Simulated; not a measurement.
# TiSi2: a test of stability by relaxation

This session takes TiSi2 and sets out to relax the cell, disturb the structure and relax it again and break the symmetry and see whether a relaxation comes back.

Program: an electronic-structure code. Level of theory: DFT r2SCAN, scalar-relativistic, plane waves, PAW. These are calculated values, not measurements.

## 1. The starting structure

The structure is orthorhombic, space group Immm (No. 71). Conventional cell: a = 2.946 Å, b = 3.424 Å, c = 8.424 Å, α = 90.00°, β = 90.00°, γ = 90.00°. Ti (site symmetry mmm) has 10 Si at 2.67 to 2.78 Å and 2 Ti at 2.95 Å as nearest neighbours. Around Si (site symmetry mm2) lie 7 Si at 2.63 to 2.95 Å and 5 Ti at 2.67 to 2.78 Å.

Structure file:

```cif
data_structure
_symmetry_space_group_name_H-M 'P 1'
_symmetry_Int_Tables_number 1
_cell_length_a 4.7794
_cell_length_b 4.7794
_cell_length_c 4.7794
_cell_angle_alpha 144.102
_cell_angle_beta 138.017
_cell_angle_gamma 56.400
_cell_volume 42.49
loop_
_atom_site_label
_atom_site_type_symbol
_atom_site_fract_x
_atom_site_fract_y
_atom_site_fract_z
_atom_site_occupancy
Ti1 Ti 0.00000 0.00000 0.00000 1
Si1 Si 0.32992 0.32992 0.00000 1
Si2 Si 0.67008 0.67008 0.00000 1
```

Source of the structure: the Materials Project (structure only).

## 2. Probe: one point at the start

input.yaml reads:

```yaml
crystal:
  lattice:
    - [-1.472872, 1.71213, 4.212083]
    - [1.472872, -1.71213, 4.212083]
    - [1.472872, 1.71213, -4.212083]
  atoms:
    - { symbol: Ti, position: [0.0, 0.0, 0.0] }
    - { symbol: Si, position: [0.329922, 0.329922, 0.0] }
    - { symbol: Si, position: [0.670078, 0.670078, 0.0] }
basis:
  ecutwfc: 500
kpoints:
  mp_grid: { grid: [8, 8, 8] }
hamiltonian:
  xc: r2scan
scf:
  occupations: { method: gaussian, width: 0.1 }
output:
  forces: true
  stress: true
  eigenvalues: true
```

On the command line:

```bash
$ dft run input.yaml --threads 1 --pin off --max-ram 2560MiB --backend cpu --events-out ev --progress --plain --runs-dir out
```

Log, shortened:

```text
Warning: RAYON_NUM_THREADS=1 ignored (pool sized by the plan → 1); use --threads N
[...]
Pseudopotentials: kind: paw
Pseudopotential: Ti, paw, valence charge 12, recommended cutoff 500 eV (meta_gga), Ti.paw
Pseudopotential: Si, paw, valence charge 4, recommended cutoff 500 eV (meta_gga), Si.paw
Functional definition: r2SCAN
[...]
Crystal: 3 atoms, lattice volume = 42.487 Å³
Basis set: ecut = 500 eV, 1113 PW (Γ), FFT grids on a1+a3, a2+a3, a3, exchange–correlation on 100×96×144 points (64 copies of the dense FFT grid, shifted against one another)
Bands: 14, of which v1, the nominal top of the filled ones, is band 10 counted from 1 (9 counted from 0)
Symmetry: 8 space group operations
Space group: Immm (ITA 71), of the structure as read, at distance tolerance 3.5e-5 Å
k-points: 95 of 512
[...]
SCF iter   1: F=—  HF=-3783.495318 eV  |F-HF|=—  |Δ(HF+E_count)|=         —  Δρ=1.14e-2  dr2=4.97e-2  dr2_τ=2.28e-2  ethr=1.77e-3  ⟨swp⟩=5.0  Hψ=7755  notcnv=0
[...]
SCF iter   7: F=-3783.543162 eV  HF=-3783.543162 eV  |F-HF|=3.20e-9  |Δ(HF+E_count)|=   2.40e-9  Δρ=4.04e-6  dr2=8.30e-9  dr2_τ=2.41e-10  ethr=5.00e-10  ⟨swp⟩=5.8  Hψ=5813  notcnv=0
[...]
SCF converged after 7 iterations
Free energy (F): -3783.543162 eV
[...]
E sigma→0 (E₀):  -3783.539828 eV
Entropy (-TS):   -0.006667 eV (-2.222 meV/atom)
Fermi energy:    12.490610 eV
[...]
--- Forces (eV/Å), atoms counted from 1 ---
  atom   1  Ti     0.00000000     0.00000000     0.00000000
  atom   2  Si     0.00000000     0.00000000    -0.10146194
  atom   3  Si    -0.00000000     0.00000000     0.10146194
[...]
--- Stress (GPa, compression-positive) ---
       -1.008569      -0.000000       0.000000
       -0.000000      -2.409177      -0.000000
        0.000000      -0.000000      -3.518302
  P = ⅓ Tr σ = -2.3120 GPa (-23.120 kbar)
--- Band table (eV; the first three rows and the last of 95) ---
  k-point 0: bands = ["-46.2105", "-21.4775", "-21.4646", "-21.2051", "-0.8975", "7.3388", "8.0558", "10.1325", "11.7403", "13.3196", "14.6354", "15.0625", "15.6672", "16.4474"]
[...]
```

Run time: 5.5 s. Hardware: 1 thread of Intel Xeon Platinum 8488C (Sapphire Rapids), shared host; peak memory 0.49 GiB.

The probe gives pressure -2.3 GPa, largest force 0.10 eV/Å, gap on this mesh none (metal). By this gap the next run takes a mesh of 18×18×18.

## 3. Full relaxation

input.yaml, as its differences from that of step 2:

```diff
@@ -12,3 +12,3 @@
 kpoints:
-  mp_grid: { grid: [8, 8, 8] }
+  mp_grid: { grid: [18, 18, 18] }
 hamiltonian:
@@ -21 +21,10 @@
   eigenvalues: true
+  write_density: true
+  write_potential: true
+  elf: true
+  volumetric_format: npy
+relax:
+  adjacent_minimum: "off"
+  f_tol: 0.005
+  max_steps: 80
+  cell: { stress_tol: 0.05 }
```

On the command line:

```bash
$ dft run input.yaml --threads 1 --pin off --max-ram 2560MiB --backend cpu --events-out ev --progress --plain --runs-dir out
```

Log:

```text
Warning: RAYON_NUM_THREADS=1 ignored (pool sized by the plan → 1); use --threads N
Engine: dft, x86_64-unknown-linux-gnu
[... 4 set-up lines as earlier in the session ...]
  parameter k0 = 0.174
  parameter k1 = 0.065
  parameter a1 = 4.9479
  exchange = r2scan_x(k0 = k0, k1 = k1, a1 = a1)
  correlation = r2scan_c
Crystal: 3 atoms, lattice volume = 42.487 Å³
Basis set: ecut = 500 eV, 1113 PW (Γ), exchange–correlation on 144×144×144 points (64 copies of the dense FFT grid, shifted against one another)
Bands: 14, of which v1, the nominal top of the filled ones, is band 10 counted from 1 (9 counted from 0)
[... 2 set-up lines as earlier in the session ...]
k-points: 865 of 5832
Non-local potential: Ti, projectors of the file, l = 0: 3, l = 1: 2, l = 2: 3, l = 3: 1
Non-local potential: Si, projectors of the file, l = 0: 2, l = 1: 2, l = 2: 2
PAW form: soft (Blöchl's): semilocal exchange-correlation on the pseudo side does not see the compensation charge
PAW frozen core: Ti, regenerated for the run's functional (the file was generated under x = pbe(κ = 0.804, μ = 0.2195149727645171), c = pbe(β = 0.06672455060314922))
PAW frozen core: Si, regenerated for the run's functional (the file was generated under x = pbe(κ = 0.804, μ = 0.2195149727645171), c = pbe(β = 0.06672455060314922))
PAW one-centre angular grid: Ti, 590 points (default); XC on 160 Gauss nodes
PAW one-centre angular grid: Si, 302 points (default); XC on 160 Gauss nodes
Initial density: superposition of atomic densities (neutral atoms: chi_scale 0, normalization atom), corrected by the library's trained network
Initial wavefunctions: pseudopotential atomic-orbital guess
Functional: x = r2scan, c = r2scan; τ floored in thin density (d = 2e-4 eV/Å³)
SCF iter   1: F=—  HF=-3783.507202 eV  |F-HF|=—  |Δ(HF+E_count)|=         —  Δρ=1.13e-2  dr2=4.80e-2  dr2_τ=2.27e-2  ethr=1.77e-3  ⟨swp⟩=5.0  Hψ=70676  notcnv=0
preconditioner: auto → Kerker (q_TF=auto, 2.406 Å⁻¹)  [metal: Δε(μ)=0.006 eV  Ē_g=7.126 eV  σ=0.100 eV  W_gap=0.04  n_scr=10 (ndim 8)  ℏωp=19.7 eV  f_vac=0.000  D(μ)=1.29/eV (n_scr^D=10)]
SCF iter   2: F=—  HF=-3783.555197 eV  |F-HF|=—  |Δ(HF+E_count)|=   4.80e-2  Δρ=4.80e-3  dr2=1.03e-2  dr2_τ=6.97e-4  ethr=2.40e-4  ⟨swp⟩=2.0  Hψ=29857  notcnv=0  defer=237
SCF iter   3: F=—  HF=-3783.554975 eV  |F-HF|=—  |Δ(HF+E_count)|=   2.22e-4  Δρ=2.95e-3  dr2=3.66e-3  dr2_τ=4.13e-5  ethr=5.17e-5  ⟨swp⟩=1.0  Hψ=11873  notcnv=0  defer=237
SCF iter   4: F=—  HF=-3783.554755 eV  |F-HF|=—  |Δ(HF+E_count)|=   2.20e-4  Δρ=9.15e-4  dr2=3.57e-4  dr2_τ=4.41e-6  ethr=1.83e-5  ⟨swp⟩=2.0  Hψ=17012  notcnv=0  defer=237
SCF iter   5: F=—  HF=-3783.554715 eV  |F-HF|=—  |Δ(HF+E_count)|=   3.97e-5  Δρ=1.25e-4  dr2=8.55e-6  dr2_τ=1.23e-7  ethr=1.78e-6  ⟨swp⟩=2.6  Hψ=19943  notcnv=0  defer=237
SCF iter   6: F=—  HF=-3783.554716 eV  |F-HF|=—  |Δ(HF+E_count)|=   2.15e-7  Δρ=1.69e-5  dr2=1.30e-7  dr2_τ=4.35e-9  ethr=4.28e-8  ⟨swp⟩=2.4  Hψ=18191  notcnv=0  defer=237
SCF iter   7: F=-3783.554716 eV  HF=-3783.554716 eV  |F-HF|=1.10e-9  |Δ(HF+E_count)|=   3.05e-8  Δρ=3.05e-6  dr2=4.78e-9  dr2_τ=1.20e-10  ethr=5.00e-10  ⟨swp⟩=8.7  Hψ=73532  notcnv=0
SCF 1 converged in 7 iterations: F = -3783.554716 eV  dr2 = 4.78e-9
relax step   1: F+E_penalty+E_count = -3783.55471572 eV  Δ(F+E_penalty+E_count) = +0.000e0 eV  max|allowed force component| = 5.288e-2 eV/Å  Δτ_max = 0.0000 Å  P = -2.385 GPa  Ω = 42.487 Å³  (7 SCF iters, dr2 threshold 1.00e-7 eV, accepted)
Crystal: 3 atoms, lattice volume = 41.735 Å³
Basis set: ecut = 500 eV, 1077 PW (Γ), exchange–correlation on 144×144×144 points (64 copies of the dense FFT grid, shifted against one another)
Initial density: handed on by an earlier stage of this run
Initial wavefunctions: those handed on with the density
iter 1 solved again at ethr=4.52e-6 eV; its pass at ethr=3.10e-3 eV (dr2=9.03e-4 eV) is discarded
SCF iter   1: F=—  HF=-3783.555799 eV  |F-HF|=—  |Δ(HF+E_count)|=         —  Δρ=1.19e-3  dr2=9.16e-4  dr2_τ=3.40e-3  ethr=4.52e-6  ⟨swp⟩=2.0  Hψ=74308  notcnv=0
preconditioner: auto → Kerker (q_TF=auto, 2.413 Å⁻¹)  [metal: Δε(μ)=0.003 eV  Ē_g=7.142 eV  σ=0.100 eV  W_gap=0.02  n_scr=10 (ndim 8)  ℏωp=19.9 eV  f_vac=0.000  D(μ)=1.30/eV (n_scr^D=10)]
SCF iter   2: F=—  HF=-3783.560938 eV  |F-HF|=—  |Δ(HF+E_count)|=   5.14e-3  Δρ=6.22e-4  dr2=1.69e-4  dr2_τ=1.18e-5  ethr=4.52e-6  ⟨swp⟩=2.0  Hψ=20653  notcnv=0
SCF iter   3: F=—  HF=-3783.560926 eV  |F-HF|=—  |Δ(HF+E_count)|=   1.20e-5  Δρ=3.59e-4  dr2=6.27e-5  dr2_τ=1.30e-6  ethr=8.45e-7  ⟨swp⟩=2.2  Hψ=14342  notcnv=0
SCF iter   4: F=—  HF=-3783.560919 eV  |F-HF|=—  |Δ(HF+E_count)|=   6.59e-6  Δρ=6.31e-5  dr2=2.33e-6  dr2_τ=1.77e-7  ethr=3.14e-7  ⟨swp⟩=2.4  Hψ=17336  notcnv=0
SCF iter   5: F=—  HF=-3783.560919 eV  |F-HF|=—  |Δ(HF+E_count)|=   1.64e-7  Δρ=2.38e-5  dr2=4.07e-7  dr2_τ=1.04e-8  ethr=1.17e-8  ⟨swp⟩=2.0  Hψ=20569  notcnv=0
SCF iter   6: F=-3783.560919 eV  HF=-3783.560919 eV  |F-HF|=9.12e-10  |Δ(HF+E_count)|=   2.44e-8  Δρ=5.94e-6  dr2=1.29e-8  dr2_τ=3.78e-10  ethr=1.50e-9  ⟨swp⟩=7.8  Hψ=64853  notcnv=0
SCF 2 converged in 6 iterations: F = -3783.560919 eV  dr2 = 1.29e-8
relax step   2: F+E_penalty+E_count = -3783.56091915 eV  Δ(F+E_penalty+E_count) = -6.203e-3 eV  max|allowed force component| = 6.017e-2 eV/Å  Δτ_max = 0.0016 Å  P = +0.245 GPa  Ω = 41.735 Å³  energy of the carried Pulay correction = +1.714e-4 eV  (6 SCF iters, dr2 threshold 3.00e-7 eV, accepted)
Crystal: 3 atoms, lattice volume = 41.783 Å³
iter 1 solved again at ethr=9.47e-7 eV; its pass at ethr=3.10e-3 eV (dr2=1.89e-4 eV) is discarded
SCF iter   1: F=—  HF=-3783.561336 eV  |F-HF|=—  |Δ(HF+E_count)|=         —  Δρ=4.42e-4  dr2=1.86e-4  dr2_τ=5.17e-5  ethr=9.47e-7  ⟨swp⟩=2.3  Hψ=69879  notcnv=0
preconditioner: auto → Kerker (q_TF=auto, 2.413 Å⁻¹)  [metal: Δε(μ)=0.005 eV  Ē_g=7.142 eV  σ=0.100 eV  W_gap=0.03  n_scr=10 (ndim 8)  ℏωp=19.9 eV  f_vac=0.000  D(μ)=1.30/eV (n_scr^D=10)]
SCF iter   2: F=—  HF=-3783.561366 eV  |F-HF|=—  |Δ(HF+E_count)|=   3.02e-5  Δρ=2.24e-4  dr2=2.81e-5  dr2_τ=1.81e-6  ethr=9.30e-7  ⟨swp⟩=2.1  Hψ=14866  notcnv=0
SCF iter   3: F=—  HF=-3783.561364 eV  |F-HF|=—  |Δ(HF+E_count)|=   2.58e-6  Δρ=1.20e-4  dr2=1.16e-5  dr2_τ=2.24e-7  ethr=1.41e-7  ⟨swp⟩=2.4  Hψ=18584  notcnv=0
SCF iter   4: F=-3783.561362 eV  HF=-3783.561362 eV  |F-HF|=5.81e-8  |Δ(HF+E_count)|=   1.29e-6  Δρ=1.78e-5  dr2=9.74e-8  dr2_τ=7.49e-9  ethr=1.50e-9  ⟨swp⟩=7.1  Hψ=77960  notcnv=0
SCF 3 converged in 4 iterations: F = -3783.561362 eV  dr2 = 9.74e-8
relax step   3: F+E_penalty+E_count = -3783.56136229 eV  Δ(F+E_penalty+E_count) = -4.431e-4 eV  max|allowed force component| = 2.623e-2 eV/Å  Δτ_max = 0.0043 Å  P = +0.044 GPa  Ω = 41.783 Å³  energy of the carried Pulay correction = +1.604e-4 eV  (4 SCF iters, dr2 threshold 3.00e-7 eV, accepted)
Crystal: 3 atoms, lattice volume = 41.788 Å³
iter 1 solved again at ethr=6.72e-7 eV; its pass at ethr=3.10e-3 eV (dr2=1.34e-4 eV) is discarded
SCF iter   1: F=—  HF=-3783.561474 eV  |F-HF|=—  |Δ(HF+E_count)|=         —  Δρ=3.54e-4  dr2=1.35e-4  dr2_τ=1.55e-5  ethr=6.72e-7  ⟨swp⟩=2.5  Hψ=68492  notcnv=0
preconditioner: auto → Kerker (q_TF=auto, 2.413 Å⁻¹)  [metal: Δε(μ)=0.003 eV  Ē_g=7.141 eV  σ=0.100 eV  W_gap=0.02  n_scr=10 (ndim 8)  ℏωp=19.9 eV  f_vac=0.000  D(μ)=1.30/eV (n_scr^D=10)]
SCF iter   2: F=—  HF=-3783.561476 eV  |F-HF|=—  |Δ(HF+E_count)|=   1.93e-6  Δρ=1.88e-4  dr2=2.60e-5  dr2_τ=1.03e-6  ethr=6.72e-7  ⟨swp⟩=2.0  Hψ=13986  notcnv=0
SCF iter   3: F=—  HF=-3783.561468 eV  |F-HF|=—  |Δ(HF+E_count)|=   8.18e-6  Δρ=9.35e-5  dr2=8.70e-6  dr2_τ=2.42e-7  ethr=1.30e-7  ⟨swp⟩=2.5  Hψ=18800  notcnv=0
SCF iter   4: F=—  HF=-3783.561467 eV  |F-HF|=—  |Δ(HF+E_count)|=   1.27e-6  Δρ=1.69e-5  dr2=8.86e-8  dr2_τ=4.69e-9  ethr=4.35e-8  ⟨swp⟩=2.0  Hψ=16300  notcnv=0
SCF iter   5: F=-3783.561467 eV  HF=-3783.561467 eV  |F-HF|=3.36e-9  |Δ(HF+E_count)|=   6.14e-8  Δρ=5.02e-6  dr2=8.54e-9  dr2_τ=3.21e-10  ethr=2.15e-10  ⟨swp⟩=7.6  Hψ=66005  notcnv=0
SCF 4 converged in 5 iterations: F = -3783.561467 eV  dr2 = 8.54e-9
relax step   4: F+E_penalty+E_count = -3783.56146702 eV  Δ(F+E_penalty+E_count) = -1.047e-4 eV  max|allowed force component| = 4.039e-4 eV/Å  Δτ_max = 0.0033 Å  P = +0.024 GPa  Ω = 41.788 Å³  energy of the carried Pulay correction = +1.593e-4 eV  (5 SCF iters, dr2 threshold 4.30e-8 eV, accepted)
Crystal: 3 atoms, lattice volume = 41.802 Å³
iter 1 solved again at ethr=6.42e-8 eV; its pass at ethr=3.10e-3 eV (dr2=1.28e-5 eV) is discarded
SCF iter   1: F=—  HF=-3783.561463 eV  |F-HF|=—  |Δ(HF+E_count)|=         —  Δρ=1.23e-4  dr2=1.30e-5  dr2_τ=7.33e-6  ethr=6.42e-8  ⟨swp⟩=2.1  Hψ=73269  notcnv=0
preconditioner: auto → Kerker (q_TF=auto, 2.413 Å⁻¹)  [metal: Δε(μ)=0.004 eV  Ē_g=7.137 eV  σ=0.100 eV  W_gap=0.02  n_scr=10 (ndim 8)  ℏωp=19.9 eV  f_vac=0.000  D(μ)=1.30/eV (n_scr^D=10)]
SCF iter   2: F=—  HF=-3783.561469 eV  |F-HF|=—  |Δ(HF+E_count)|=   5.55e-6  Δρ=5.93e-5  dr2=2.04e-6  dr2_τ=1.10e-7  ethr=6.42e-8  ⟨swp⟩=2.7  Hψ=18196  notcnv=0
SCF iter   3: F=—  HF=-3783.561468 eV  |F-HF|=—  |Δ(HF+E_count)|=   2.61e-7  Δρ=3.03e-5  dr2=7.15e-7  dr2_τ=2.32e-8  ethr=1.02e-8  ⟨swp⟩=2.7  Hψ=17871  notcnv=0
SCF iter   4: F=-3783.561468 eV  HF=-3783.561468 eV  |F-HF|=2.32e-10  |Δ(HF+E_count)|=   1.05e-7  Δρ=5.57e-6  dr2=1.31e-8  dr2_τ=8.53e-10  ethr=7.17e-11  ⟨swp⟩=6.0  Hψ=68133  notcnv=0
SCF 5 converged in 4 iterations: F = -3783.561468 eV  dr2 = 1.31e-8
relax step   5: F+E_penalty+E_count = -3783.56146838 eV  Δ(F+E_penalty+E_count) = -1.366e-6 eV  max|allowed force component| = 1.175e-3 eV/Å  Δτ_max = 0.0002 Å  P = -0.013 GPa  Ω = 41.802 Å³  energy of the carried Pulay correction = +1.561e-4 eV  (4 SCF iters, dr2 threshold 1.43e-8 eV, accepted)
Initial wavefunctions: pseudopotential atomic-orbital guess (no wavefunctions were taken with the density)
iter 1 solved again at ethr=3.81e-8 eV; its pass at ethr=3.10e-3 eV (dr2=7.63e-6 eV) is discarded
SCF iter   1: F=—  HF=-3783.561312 eV  |F-HF|=—  |Δ(HF+E_count)|=         —  Δρ=2.75e-5  dr2=4.36e-8  dr2_τ=3.89e-7  ethr=3.81e-8  ⟨swp⟩=2.6  Hψ=98565  notcnv=0
preconditioner: auto → Kerker (q_TF=auto, 2.413 Å⁻¹)  [metal: Δε(μ)=0.004 eV  Ē_g=7.136 eV  σ=0.100 eV  W_gap=0.02  n_scr=10 (ndim 8)  ℏωp=19.9 eV  f_vac=0.000  D(μ)=1.30/eV (n_scr^D=10)]
SCF iter   2: F=—  HF=-3783.561313 eV  |F-HF|=—  |Δ(HF+E_count)|=   4.33e-7  Δρ=1.48e-5  dr2=1.85e-8  dr2_τ=1.57e-8  ethr=2.18e-10  ⟨swp⟩=2.0  Hψ=19623  notcnv=0
SCF iter   3: F=—  HF=-3783.561313 eV  |F-HF|=—  |Δ(HF+E_count)|=   3.01e-8  Δρ=3.63e-6  dr2=6.42e-9  dr2_τ=4.54e-10  ethr=9.26e-11  ⟨swp⟩=2.4  Hψ=18436  notcnv=0
SCF iter   4: F=—  HF=-3783.561313 eV  |F-HF|=—  |Δ(HF+E_count)|=  3.80e-10  Δρ=8.50e-7  dr2=3.16e-10  dr2_τ=2.80e-11  ethr=3.21e-11  ⟨swp⟩=2.9  Hψ=20512  notcnv=0
SCF iter   5: F=-3783.561313 eV  HF=-3783.561313 eV  |F-HF|=1.46e-11  |Δ(HF+E_count)|=  1.44e-10  Δρ=2.32e-7  dr2=2.07e-11  dr2_τ=2.77e-12  ethr=1.00e-12  ⟨swp⟩=3.4  Hψ=55896  notcnv=0
SCF 6 converged in 5 iterations: F = -3783.561313 eV  dr2 = 2.07e-11
relax step   6: F+E_penalty+E_count = -3783.56131260 eV  Δ(F+E_penalty+E_count) = +1.558e-4 eV  max|allowed force component| = 1.151e-3 eV/Å  Δτ_max = 0.0000 Å  P = -0.015 GPa  Ω = 41.802 Å³  stress off target by 3.06e-2 GPa  SCF on the basis re-selected at this cell (its energy is not comparable with the rows above)  (5 SCF iters)
basis re-selected at this cell: Δ(F+E_penalty+E_count) = +1.558e-4 eV, ΔP = -0.002 GPa vs the last step (what re-selecting the basis moved, of the pressure what is left beyond the Pulay correction that the steps carried, after the strain that the cell walked since its last selection, with what the two solves' SCF thresholds leave and, on support functions, any second-order correction that the steps lacked; it is no measure of the basis error at this ecutwfc). This SCF's stress stands 3.06e-2 GPa from its target on what of the cell is left free (relax.cell.stress_tol is 5.00e-2 GPa) and its largest allowed force component is 1.15e-3 eV/Å (relax.f_tol is 5.00e-3 eV/Å): within both
SCF converged after 5 iterations
Free energy (F): -3783.561313 eV
Harris-Foulkes:  -3783.561313 eV  (|F-HF|=1.46e-11)
Internal energy: -3783.554801 eV  (E = F + TS)
E sigma→0 (E₀):  -3783.558057 eV
Entropy (-TS):   -0.006511 eV (-2.170 meV/atom)
Fermi energy:    12.683890 eV
--- Per-component energies (eV) ---
  E_band       = -120.640736
  E_kinetic    = 359.978313
  E_local      = -1009.595249  (includes V_loc(G=0)·N_el)
  E_nonlocal   = 55.272090
  E_hartree    = 441.761367
  E_xc         = -199.546102
  E_vxc        = -238.248863  (∫ρ·V_xc dr)
  E_paw        = -2095.487627  (= ΣΔE_a)
  E_vpaw       = -185.096987  (= ΣTr[D̂ρ^β])
  E_aug_tail   = 0.000096  (compensation charges beyond the density's cutoff)
  E_vtau       = 13.527173  (kinetic-family band-sum trace: ∫τ·v_τ [+ j·A + Jᵃ·Aᵃ] dr)
  E_ewald      = -1335.531365
  E_core_change = -0.406323  (= ΣΔE_core)
  E_smearing   = -0.006511  (= −TS)
  E_closure    = -0.000000  (closes the sum)
  Σ components = -3783.561313   (vs F -3783.561313, Δ=0.00e0)
--- Forces (eV/Å), atoms counted from 1 ---
  atom   1  Ti    -0.00000000     0.00000000    -0.00000000
  atom   2  Si     0.00000000     0.00000000    -0.00115121
  atom   3  Si    -0.00000000     0.00000000     0.00115121
  max |Σ_I F_I| component: 4.34e-19 eV/Å
--- Stress (GPa, compression-positive) ---
       -0.030575      -0.000000       0.000000
       -0.000000       0.011651      -0.000000
        0.000000      -0.000000      -0.025969
  P = ⅓ Tr σ = -0.0150 GPa (-0.150 kbar)
--- Band table (eV; the first three rows and the last of 865) ---
  k-point 0: bands = ["-45.9224", "-21.1981", "-21.1733", "-20.9244", "-0.7919", "7.5614", "8.3570", "10.3895", "11.9815", "13.4340", "14.9520", "15.3379", "16.1092", "16.7814"]
  k-point 1: bands = ["-45.9210", "-21.1965", "-21.1754", "-20.9353", "-0.6927", "7.6443", "8.3241", "10.2663", "11.9675", "13.1358", "14.8741", "15.1182", "16.4300", "16.7536"]
  k-point 2: bands = ["-45.9170", "-21.1916", "-21.1815", "-20.9665", "-0.3972", "7.8759", "8.2166", "9.9802", "11.9309", "12.4723", "14.0829", "15.3578", "16.6762", "16.8051"]
  k-point 864: bands = ["-45.9222", "-21.2108", "-21.1741", "-20.9248", "0.4367", "3.2527", "11.2599", "11.3044", "12.2432", "13.2690", "14.8485", "15.1336", "15.4001", "16.7050"]
--- Relaxed structure (5 steps of the walk, 5 accepted, 1 SCFs on fresh bases) ---
  F+E_penalty+E_count = -3783.56131260 eV   max|allowed force component| = 1.151e-3 eV/Å   (the final SCF, on the basis selected at the relaxed cell)
  cell:  # Å, volume = 41.8018 Å³
    - [-1.4732301208427685, 1.6960728645468912, 4.182345846451223]
    - [1.4732301208427685, -1.6960728645468912, 4.182345846451223]
    - [1.4732301208427685, 1.6960728645468912, -4.182345846451223]
  atoms:
    - { symbol: Ti, position: [-1.339568304790523e-37, 2.9045838911906743e-34, 2.905923459495465e-34] }
    - { symbol: Si, position: [0.32880006347961027, 0.32880006347961027, -1.8676921247034912e-34] }
    - { symbol: Si, position: [0.6711999365203897, 0.6711999365203897, -3.1113153733193807e-35] }
```

Wall time 5.1 min (1 thread of Intel Xeon Platinum 8488C (Sapphire Rapids), shared host); peak memory 1.2 GiB.

The steps of the relaxation:

```csv
step,energy from step 1 (eV/cell),largest force component (eV/Å),pressure (GPa),volume (Å³)
1,0.0000,0.0529,-2.39,42.49
2,-0.0062,0.0602,0.24,41.74
3,-0.0066,0.0262,0.04,41.78
4,-0.0068,0.0004,0.02,41.79
5,-0.0068,0.0012,-0.01,41.80
6,-0.0066,0.0012,-0.01,41.80
```

Step 1 is the start. Step 6 repeats the geometry before it on a plane-wave basis chosen anew for that cell, so its energy need not be comparable with the rows above.

Lengths and angles in the start's conventional setting:

|  | before | after | change |
| --- | --- | --- | --- |
| a (Å) | 2.946 | 2.946 | 0.0 % |
| b (Å) | 3.424 | 3.392 | -0.9 % |
| c (Å) | 8.424 | 8.365 | -0.7 % |
| volume (Å³/atom) | 14.16 | 13.93 | -1.6 % |
| shortest distance (Å) | 2.629 | 2.605 | -0.9 % |
| space group (0.01 Å) | Immm | Immm | same |

The run keeps the 8 symmetry operations of the start, so it could not have lowered the symmetry.

The maps below are laid out on this run's own conventional cell (a, b, c = 2.946, 3.392, 8.365 Å).

Density in a lattice plane of the grid's cell (edges 2.95 and 8.36 Å, at 0.000 of the third edge), which holds Ti and Si.

Values in e/Å³, 12 rows by 6 columns:
```
 2.37  0.91  0.24  0.21  0.24  0.90
 0.28  0.24  0.20  0.18  0.20  0.24
 0.37  0.37  0.24  0.17  0.24  0.37
 0.03  0.24  0.33  0.24  0.33  0.24
 0.36  0.37  0.28  0.22  0.28  0.37
 0.26  0.23  0.19  0.17  0.19  0.23
 0.36  0.37  0.28  0.22  0.28  0.37
 0.03  0.24  0.33  0.24  0.33  0.24
 0.37  0.37  0.24  0.17  0.24  0.37
 0.28  0.24  0.20  0.18  0.20  0.24
 2.37  0.90  0.24  0.21  0.24  0.91
10.16  5.66  0.53  0.23  0.53  5.66
```
Columns run along the first of these edges and rows up along the second, over one cell in 6 and 12 even steps from the bottom left corner. Atoms in the plane (fractional): Ti at (0.00, 0.00), Si at (0.00, 0.33), Si at (0.00, 0.67).

ELF in the same plane.

Ten even steps from '0' (0.00) to '9' (0.73):
```
68425248
53136312
33344433
99632369
78632368
53553553
64786874
57987897
88766678
65555555
88766678
57987897
64786874
53553553
78632368
99632369
33344433
52136313
68425248
05725275
```
Columns run along the first of these edges and rows up along the second, over one cell in 8 and 20 even steps from the bottom left corner. Atoms in the plane (fractional): Ti at (0.00, 0.00), Si at (0.00, 0.33), Si at (0.00, 0.67).

Both are smooth fields of the valence electrons: close to the nuclei they are not physical.

The highest ELF values outside the cores: 0.79 beside Si, off the lines to its neighbours, 1.0 Å from Si; 0.77 on the Si–Ti line, 1.0 Å from Si.

[end of part 1 of 2]
